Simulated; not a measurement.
**B₂ClH₃OS: single points with varied inputs**

Aim: run B₂ClH₃OS under a spread of inputs, and see what each costs and gives.

Method: the settings change from run to run; program: unnamed code, Gaussian basis.

## 1. The molecule

The geometry comes from an earlier relaxation with PBE0-D4 in a triple-zeta def2 set; it is a stationary point, not always the lowest conformer.

8 atoms, charge 0, spin multiplicity 1.

Atoms are counted from 1 here; the program's logs count them from 0.

Bond lengths: B1–S2 1.780 Å, B1–H6 1.187 Å, B1–H7 1.191 Å, S2–B3 1.842 Å, B3–O4 1.346 Å, B3–Cl5 1.747 Å, O4–H8 0.962 Å. Angles: S2–B1–H6 121.5°, S2–B1–H7 115.3°, H6–B1–H7 123.2°, B1–S2–B3 107.6°, S2–B3–O4 118.3°, S2–B3–Cl5 124.3°, O4–B3–Cl5 117.4°, B3–O4–H8 114.1°.

Coordinates:

```xyz
8
B2ClH3OS
B    -0.6924    0.0469    1.6679
S    -1.0239    0.0577   -0.0804
B     0.5937   -0.0494   -0.9549
O     0.5932   -0.0573   -2.3005
Cl    2.1428   -0.1412   -0.1515
H     0.4158   -0.0207    2.0889
H    -1.6538    0.1116    2.3682
H    -0.2832   -0.0048   -2.6935
```

## 2. RPBE/def2-TZVPD

Options: charge -1, multiplicity 2, restricted open-shell orbitals, coordinates scaled by 0.96, D4 dispersion, high accuracy.

Input file in.yaml:

```yaml
crystal:
  periodic: [false, false, false]
  atoms:
    - {symbol: B, position_ang: [-0.664683, 0.045003, 1.601222]}
    - {symbol: S, position_ang: [-0.982989, 0.055431, -0.077175]}
    - {symbol: B, position_ang: [0.569942, -0.047409, -0.916681]}
    - {symbol: O, position_ang: [0.569497, -0.054965, -2.208478]}
    - {symbol: Cl, position_ang: [2.057078, -0.135553, -0.145432]}
    - {symbol: H, position_ang: [0.399124, -0.019886, 2.005313]}
    - {symbol: H, position_ang: [-1.587684, 0.107148, 2.273443]}
    - {symbol: H, position_ang: [-0.271869, -0.004584, -2.585781]}
basis:
  gaussian: {orbitals: def2-TZVPD}
total_charge: -1
magnetization: {spin_polarized: false, initial_magnetization: 1}
hamiltonian: {xc: {name: RPBE}, dispersion: d4}
accuracy: high
output: {forces: true}
```

Launch:

```
dft run in.yaml --threads 2 --pin off --events-out ev --progress --plain --max-ram 4352MiB
```

What it wrote:

```text
Functional definition: RPBE
  name "RPBE"
  cite "Hammer, Hansen & Nørskov, Phys. Rev. B 59, 7413 (1999) doi:10.1103/PhysRevB.59.7413"
  cite "Perdew, Burke & Ernzerhof, Phys. Rev. Lett. 77, 3865 (1996) doi:10.1103/PhysRevLett.77.3865"
  parameter kappa = 0.804
  parameter beta = 0.06672455060314922
  exchange = rpbe_x(kappa = kappa, mu = beta*pi^2/3)
  correlation = pbe_c(beta = beta)
3727 factors; integrals over basis functions are off by at most 3.8e-9 eV
mean field evaluation 1: about -26800.0874 eV, gradient 5.5e1 eV
mean field evaluation 2: about -26800.0840 eV, gradient 5.5e1 eV
mean field evaluation 4: about -26806.5640 eV, gradient 2.7e1 eV
mean field evaluation 8: about -26809.1340 eV, gradient 6.1e0 eV
mean field evaluation 16: about -26809.2953 eV, gradient 1.2e-1 eV
mean field evaluation 32: about -26809.3087 eV, gradient 2.9e-7 eV
mean field evaluation 64: about -26809.3084 eV, gradient 2.0e-8 eV
mean field evaluation 96: about -26808.9371 eV, gradient 2.3e0 eV
mean field evaluation 128: about -26808.4846 eV, gradient 4.6e0 eV
mean field -26809.30865987 eV, -985.2239212483 hartree, gradient 2.4e-8 eV, S^2 0.750000; 12 other end points of the search recorded, 0 dependent functions left out
the calculation of the forces begins
reference -26809.30866401 eV, -985.2239214002 hartree; 28, 27 occupied and 205, 206 virtual orbitals, 3727 factors
Total energy: -26810.16327931 eV, -985.2553279334 hartree
Atom 0 at    -0.664683     0.045003     1.601222 Å, force    -0.073958     0.178139     1.605613 eV/Å
Atom 1 at    -0.982989     0.055431    -0.077175 Å, force    -1.178726     0.087751    -2.017083 eV/Å
Atom 2 at     0.569942    -0.047409    -0.916681 Å, force    -1.993601    -0.111672     2.605980 eV/Å
Atom 3 at     0.569497    -0.054965    -2.208478 Å, force     2.784348    -0.108451    -4.256875 eV/Å
Atom 4 at     2.057078    -0.135553    -0.145432 Å, force     2.884311    -0.064528     1.441999 eV/Å
Atom 5 at     0.399124    -0.019886     2.005313 Å, force     1.499236    -0.195988     0.681148 eV/Å
Atom 6 at    -1.587684     0.107148     2.273443 Å, force    -1.361075     0.062823     1.114690 eV/Å
Atom 7 at    -0.271869    -0.004584    -2.585781 Å, force    -2.560535     0.151926    -1.175471 eV/Å
Dipole moment:     0.516852    -0.158277    -0.563573 e Å
```

It took 2.2 min on 2 threads of Intel Xeon Platinum 8488C, shared host; peak memory 1.7 GiB.

Largest force 5.088 eV/Å.

## 3. LC-wPBE/6-31++G**

This run has high accuracy.

Input file in.yaml:

```yaml
crystal:
  periodic: [false, false, false]
  atoms:
    - {symbol: B, position_ang: [-0.692378, 0.046878, 1.667940]}
    - {symbol: S, position_ang: [-1.023947, 0.057740, -0.080391]}
    - {symbol: B, position_ang: [0.593690, -0.049385, -0.954877]}
    - {symbol: O, position_ang: [0.593226, -0.057256, -2.300497]}
    - {symbol: Cl, position_ang: [2.142790, -0.141201, -0.151491]}
    - {symbol: H, position_ang: [0.415754, -0.020715, 2.088868]}
    - {symbol: H, position_ang: [-1.653838, 0.111612, 2.368170]}
    - {symbol: H, position_ang: [-0.283197, -0.004775, -2.693522]}
basis:
  gaussian: {orbitals: "6-31++G**"}
hamiltonian: {xc: {name: LC-wPBE}}
accuracy: high
output: {forces: true}
```

The command is unchanged.

What it wrote:

```text
Functional definition: LC-wPBE
  name "LC-wPBE"
  cite "Vydrov & Scuseria, J. Chem. Phys. 125, 234109 (2006) doi:10.1063/1.2409292"
  cite "Heyd & Scuseria, J. Chem. Phys. 120, 7274 (2004) doi:10.1063/1.1668634"
  cite "Ernzerhof & Perdew, J. Chem. Phys. 109, 3313 (1998) doi:10.1063/1.476928"
  cite "Perdew, Burke & Ernzerhof, Phys. Rev. Lett. 77, 3865 (1996) doi:10.1103/PhysRevLett.77.3865"
  parent pbe
  parameter omega = 0.4/bohr
  exchange = pbe_x_sr(omega) + exact_x_lr(omega)
  correlation = pbe_c
2479 factors; integrals over basis functions are off by at most 3.8e-9 eV
730 factors; integrals over basis functions are off by at most 2.8e-9 eV
mean field evaluation 1: about -26796.3900 eV, gradient 4.5e1 eV
mean field evaluation 2: about -26796.2736 eV, gradient 5.0e1 eV
mean field evaluation 4: about -26800.2328 eV, gradient 1.1e0 eV
mean field evaluation 8: about -26800.2342 eV, gradient 2.5e-2 eV
mean field evaluation 16: about -26800.2342 eV, gradient 2.3e-5 eV
mean field -26800.23415653 eV, -984.8904394012 hartree, gradient 2.0e-8 eV, S^2 0.000000; 0 other end points of the search recorded, 0 dependent functions left out
the calculation of the forces begins
reference -26800.23415653 eV, -984.8904394012 hartree; 27, 27 occupied and 94, 94 virtual orbitals, 2479 factors
Total energy: -26800.23415653 eV, -984.8904394012 hartree
Atom 0 at    -0.692378     0.046878     1.667940 Å, force    -0.048311     0.002988     0.024576 eV/Å
Atom 1 at    -1.023947     0.057740    -0.080391 Å, force     0.086613    -0.006701    -0.071329 eV/Å
Atom 2 at     0.593690    -0.049385    -0.954877 Å, force    -0.036750     0.005930     0.108059 eV/Å
Atom 3 at     0.593226    -0.057256    -2.300497 Å, force     0.049552    -0.004215     0.009621 eV/Å
Atom 4 at     2.142790    -0.141201    -0.151491 Å, force     0.001879    -0.001161    -0.025360 eV/Å
Atom 5 at     0.415754    -0.020715     2.088868 Å, force     0.000697     0.000120     0.022352 eV/Å
Atom 6 at    -1.653838     0.111612     2.368170 Å, force     0.019739    -0.001075     0.015204 eV/Å
Atom 7 at    -0.283197    -0.004775    -2.693522 Å, force    -0.073419     0.004113    -0.083123 eV/Å
Dipole moment:    -0.310434     0.018552    -0.113895 e Å
```

Wall time 7.5 s (2 threads of Intel Xeon Platinum 8488C, shared host); peak memory 0.49 GiB.

Largest force 0.114 eV/Å, dipole 1.59 D.

## 4. rPW86-PBE/cc-pVDZ

Set apart from the defaults: charge +1, multiplicity 2.

in.yaml, as its differences from that of step 3:

```diff
@@ -12,5 +12,6 @@
 basis:
-  gaussian: {orbitals: "6-31++G**"}
-hamiltonian: {xc: {name: LC-wPBE}}
-accuracy: high
+  gaussian: {orbitals: cc-pVDZ}
+total_charge: 1
+magnetization: {spin_polarized: true, initial_magnetization: 1}
+hamiltonian: {xc: {name: rPW86-PBE}}
 output: {forces: true}
```

The command is unchanged.

What it wrote:

```text
Functional definition: rPW86-PBE
  name "rPW86-PBE"
  cite "Murray, Lee & Langreth, J. Chem. Theory Comput. 5, 2754 (2009) doi:10.1021/ct900365q"
  cite "Perdew, Burke & Ernzerhof, Phys. Rev. Lett. 77, 3865 (1996) doi:10.1103/PhysRevLett.77.3865"
  parent pbe
  exchange = rpw86_x
  correlation = pbe_c
1132 factors; their error is unknown
mean field evaluation 1: about -26815.0396 eV, gradient 5.5e1 eV
mean field evaluation 2: about -26687.0711 eV, gradient 1.3e2 eV
mean field evaluation 4: about -26818.9149 eV, gradient 3.4e1 eV
mean field evaluation 8: about -26825.3481 eV, gradient 1.2e1 eV
mean field evaluation 16: about -26826.8416 eV, gradient 2.0e0 eV
mean field evaluation 32: about -26826.8750 eV, gradient 2.7e-6 eV
mean field evaluation 64: about -26826.7879 eV, gradient 1.5e-1 eV
mean field -26826.87498183 eV, -985.8694716732 hartree, gradient 2.7e-6 eV, S^2 0.752310; 8 other end points of the search recorded, 0 dependent functions left out
the calculation of the forces begins
reference -26826.87507591 eV, -985.8694751308 hartree; 27, 26 occupied and 66, 67 virtual orbitals, 1132 factors
Total energy: -26826.87507591 eV, -985.8694751308 hartree
Atom 0 at    -0.692378     0.046878     1.667940 Å, force    -0.702825    -0.166727     0.177388 eV/Å
Atom 1 at    -1.023947     0.057740    -0.080391 Å, force    -0.273758     0.647384     0.817201 eV/Å
Atom 2 at     0.593690    -0.049385    -0.954877 Å, force     1.274642    -0.830205    -1.892708 eV/Å
Atom 3 at     0.593226    -0.057256    -2.300497 Å, force     0.417706     0.122169     0.617097 eV/Å
Atom 4 at     2.142790    -0.141201    -0.151491 Å, force     0.073255     0.164472     0.314116 eV/Å
Atom 5 at     0.415754    -0.020715     2.088868 Å, force     0.313122     0.241397     0.281731 eV/Å
Atom 6 at    -1.653838     0.111612     2.368170 Å, force    -0.332595    -0.203281     0.410301 eV/Å
Atom 7 at    -0.283197    -0.004775    -2.693522 Å, force    -0.769547     0.024791    -0.725125 eV/Å
Dipole moment:    -0.577377    -0.004549     0.192327 e Å
```

It took 22 s on 2 threads of Intel Xeon Platinum 8488C, shared host.

Largest force 2.428 eV/Å, ⟨S²⟩ 0.752.

## 5. r2SCAN50/def2-TZVPP

This run has D3(BJ) with three-body dispersion.

in.yaml, as its differences from that of step 4:

```diff
@@ -12,6 +12,3 @@
 basis:
-  gaussian: {orbitals: cc-pVDZ}
-total_charge: 1
-magnetization: {spin_polarized: true, initial_magnetization: 1}
-hamiltonian: {xc: {name: rPW86-PBE}}
-output: {forces: true}
+  gaussian: {orbitals: def2-TZVPP}
+hamiltonian: {xc: {name: r2SCAN50}, dispersion: d3bjatm}
```

The command is unchanged.

What it wrote:

```text
Functional definition: r2SCAN50
  name "r2SCAN50"
  cite "Bursch, Neugebauer, Ehlert & Grimme, J. Chem. Phys. 156, 134105 (2022) doi:10.1063/5.0086040"
  cite "Furness, Kaplan, Ning, Perdew & Sun, J. Phys. Chem. Lett. 11, 8208 (2020) doi:10.1021/acs.jpclett.0c02405"
  cite "Furness, Kaplan, Ning, Perdew & Sun, J. Phys. Chem. Lett. 11, 9248 (2020) doi:10.1021/acs.jpclett.0c03077"
  parent r2scan
  parameter a = 0.5
  parameter k0 = 0.174
  parameter k1 = 0.065
  parameter a1 = 4.9479
  exchange = (1 - a)*r2scan_x(k0 = k0, k1 = k1, a1 = a1) + a*exact_x
  correlation = r2scan_c
1451 factors; their error is unknown
mean field evaluation 1: about -26804.4694 eV, gradient 4.2e1 eV
mean field evaluation 2: about -26804.1213 eV, gradient 4.6e1 eV
mean field evaluation 4: about -26807.5305 eV, gradient 1.4e0 eV
mean field evaluation 8: about -26807.6405 eV, gradient 3.9e-2 eV
mean field evaluation 16: about -26807.6405 eV, gradient 6.7e-6 eV
mean field -26807.64049162 eV, -985.1626171955 hartree, gradient 7.3e-6 eV, S^2 0.000000; 0 other end points of the search recorded, 0 dependent functions left out
reference -26807.64049878 eV, -985.1626174588 hartree; 27, 27 occupied and 192, 192 virtual orbitals, 1451 factors
Total energy: -26807.71384768 eV, -985.1653129813 hartree
```

Wall time 4.1 s (2 threads of Intel Xeon Platinum 8488C, shared host); peak memory 0.46 GiB.

## 6. BHLYP/6-31G*

Options: atoms shaken by 0.08 Å, high accuracy.

Input file in.yaml:

```yaml
crystal:
  periodic: [false, false, false]
  atoms:
    - {symbol: B, position_ang: [-0.543758, 0.077896, 1.679939]}
    - {symbol: S, position_ang: [-1.170891, 0.061159, -0.173354]}
    - {symbol: B, position_ang: [0.634877, 0.020528, -1.025605]}
    - {symbol: O, position_ang: [0.846094, -0.048743, -2.357051]}
    - {symbol: Cl, position_ang: [2.120087, -0.091353, -0.276454]}
    - {symbol: H, position_ang: [0.474954, 0.029240, 2.111172]}
    - {symbol: H, position_ang: [-1.686138, 0.184844, 2.411870]}
    - {symbol: H, position_ang: [-0.206669, -0.107624, -2.540335]}
basis:
  gaussian: {orbitals: "6-31G*"}
hamiltonian: {xc: {name: BHLYP}}
accuracy: high
```

Launched as before.

What it wrote:

```text
Functional definition: BHLYP
  name "BHLYP"
  cite "Becke, J. Chem. Phys. 98, 1372 (1993) doi:10.1063/1.464304"
  cite "Becke, Phys. Rev. A 38, 3098 (1988) doi:10.1103/PhysRevA.38.3098"
  cite "Lee, Yang & Parr, Phys. Rev. B 37, 785 (1988) doi:10.1103/PhysRevB.37.785"
  parameter a = 0.5
  exchange = (1 - a)*b88_x + a*exact_x
  correlation = lyp_c
1927 factors; integrals over basis functions are off by at most 4.1e-9 eV
mean field evaluation 1: about -26802.2134 eV, gradient 3.8e1 eV
mean field evaluation 2: about -26800.8185 eV, gradient 4.9e1 eV
mean field evaluation 4: about -26805.0351 eV, gradient 1.2e0 eV
mean field evaluation 8: about -26805.3737 eV, gradient 2.4e-1 eV
mean field evaluation 16: about -26805.3740 eV, gradient 2.7e-4 eV
mean field -26805.37398936 eV, -985.0793247741 hartree, gradient 2.3e-8 eV, S^2 0.000000; 0 other end points of the search recorded, 0 dependent functions left out
reference -26805.37401562 eV, -985.0793257389 hartree; 27, 27 occupied and 62, 62 virtual orbitals, 1927 factors
Total energy: -26805.37401562 eV, -985.0793257389 hartree
```

Wall time 3.7 s (2 threads of Intel Xeon Platinum 8488C, shared host).

[end of part 1 of 2]
